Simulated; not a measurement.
**GaSiP (singlet): relaxing a cheap start**

Where does this start of GaSiP (singlet) end when it is relaxed?

Method: RKS PBE0/def2-TZVP; program: unnamed code, Gaussian basis.

## (1) The system as given

3 atoms, charge 0, spin multiplicity 1.

Atoms are counted from 1 here; the program's logs count them from 0.

Bond lengths: Ga1–Si2 2.583 Å, Si2–P3 2.043 Å. Angles: Ga1–Si2–P3 180.0°.

Coordinates:

```xyz
3

Ga    0.00000    0.00000   -2.40316
Si    0.00000    0.00000    0.17999
P     0.00000    0.00000    2.22317
```

The start was built by rule and, where that kept it together, relaxed with GFN2-xTB. Sticks and bond lists go by distance. No spin-orbit coupling is included. 

## (2) Relaxation

Contents of in.yaml:

```yaml
crystal:
  periodic: [false, false, false]
  atoms:
    - {symbol: Ga, position_ang: [0.000000, 0.000000, -2.403160]}
    - {symbol: Si, position_ang: [0.000000, 0.000000, 0.179993]}
    - {symbol: P, position_ang: [0.000000, 0.000000, 2.223167]}
basis:
  gaussian: {orbitals: def2-TZVP}
hamiltonian: {xc: pbe0}
relax: {f_tol: 0.004, max_steps: 80}
```

Run with:

```bash
$ dft run in.yaml --threads 1 --pin off --events-out ev --progress --plain --max-ram 2176MiB
```

The program printed, cut to the lines that bear on the results:

```text
Functional definition: PBE0
  name "PBE0"
  cite "Adamo & Barone, J. Chem. Phys. 110, 6158 (1999) doi:10.1063/1.478522"
  cite "Perdew, Burke & Ernzerhof, Phys. Rev. Lett. 77, 3865 (1996) doi:10.1103/PhysRevLett.77.3865"
  parent pbe
[...]
963 factors; their error is unknown
[...]
mean field -69529.49772824 eV, -2555.1619127264 hartree, gradient 7.1e-6 eV, S^2 0.000000; 0 other end points of the search recorded, 0 dependent functions left out
[...]
reference -69529.49775040 eV, -2555.1619135408 hartree; 30, 30 occupied and 92, 92 virtual orbitals, 963 factors
relax step   1: F+E_penalty+E_count = -69529.49772824 eV  Δ(F+E_penalty+E_count) = +0.000e0 eV  max|allowed force component| = 1.744e0 eV/Å  Δτ_max = 0.0000 Å  (31 SCF iters, accepted)
[...]
relax step   3: F+E_penalty+E_count = -69529.55721080 eV  Δ(F+E_penalty+E_count) = -1.068e-2 eV  max|allowed force component| = 1.080e-2 eV/Å  Δτ_max = 0.0189 Å  (30 SCF iters, accepted)
[...]
relax step   4: F+E_penalty+E_count = -69529.55722318 eV  Δ(F+E_penalty+E_count) = -1.238e-5 eV  max|allowed force component| = 2.805e-3 eV/Å  Δτ_max = 0.0012 Å  (23 SCF iters, accepted)
963 factors; their error is unknown
mean field -69529.55722318 eV, -2555.1640991252 hartree, gradient 1.5e-5 eV, S^2 0.000000; 1 other end points of the search recorded, 0 dependent functions left out
[...]
reference -69529.55724531 eV, -2555.1640999387 hartree; 30, 30 occupied and 92, 92 virtual orbitals, 963 factors
Total energy: -69529.55724531 eV, -2555.1640999387 hartree
Atom 0 at     0.000000     0.000000    -2.391770 Å, force     0.000000     0.000000    -0.002479 eV/Å
Atom 1 at    -0.000000    -0.000000     0.207809 Å, force    -0.000000    -0.000000     0.002805 eV/Å
Atom 2 at     0.000000     0.000000     2.183961 Å, force     0.000000     0.000000    -0.000326 eV/Å
Dipole moment:     0.000000    -0.000000    -1.084832 e Å
```

It took 21 s on 1 thread of Arm Neoverse V1, shared host; peak memory 0.25 GiB.

The steps of the relaxation:

```
step  energy from step 1 (eV)  largest force component (eV/Å)
   1                   0.0000                          1.7436
   2                  -0.0488                          0.8128
   3                  -0.0595                          0.0108
   4                  -0.0595                          0.0028
```

Bond lengths before and after, largest changes first:

```
   bond  before (Å)  after (Å)  change (Å)
 Si2–P3       2.043      1.976      -0.067
Ga1–Si2       2.583      2.600      +0.016
```

Mulliken charges at the end point, from the report:

```
atom  value (e)
 Ga1       0.37
 Si2      -0.16
  P3      -0.22
```

At the end: Bond lengths: Ga1–Si2 2.600 Å, Si2–P3 1.976 Å. Angles: Ga1–Si2–P3 180.0°.

## (3) What came out

| quantity | value |
| --- | --- |
| steps | 4 |
| energy gained | 0.059 eV |
| shift from the start (rms) | 0.029 Å |
| total energy | -69529.5572 eV |
| dipole moment | 5.21 D |

In words: The bonds of the start are those of the end. Si2–P3 went from 2.043 to 1.976 Å. No vibrations were run, so this is a stationary point, not a proven minimum, and this spin need not be the ground state's.
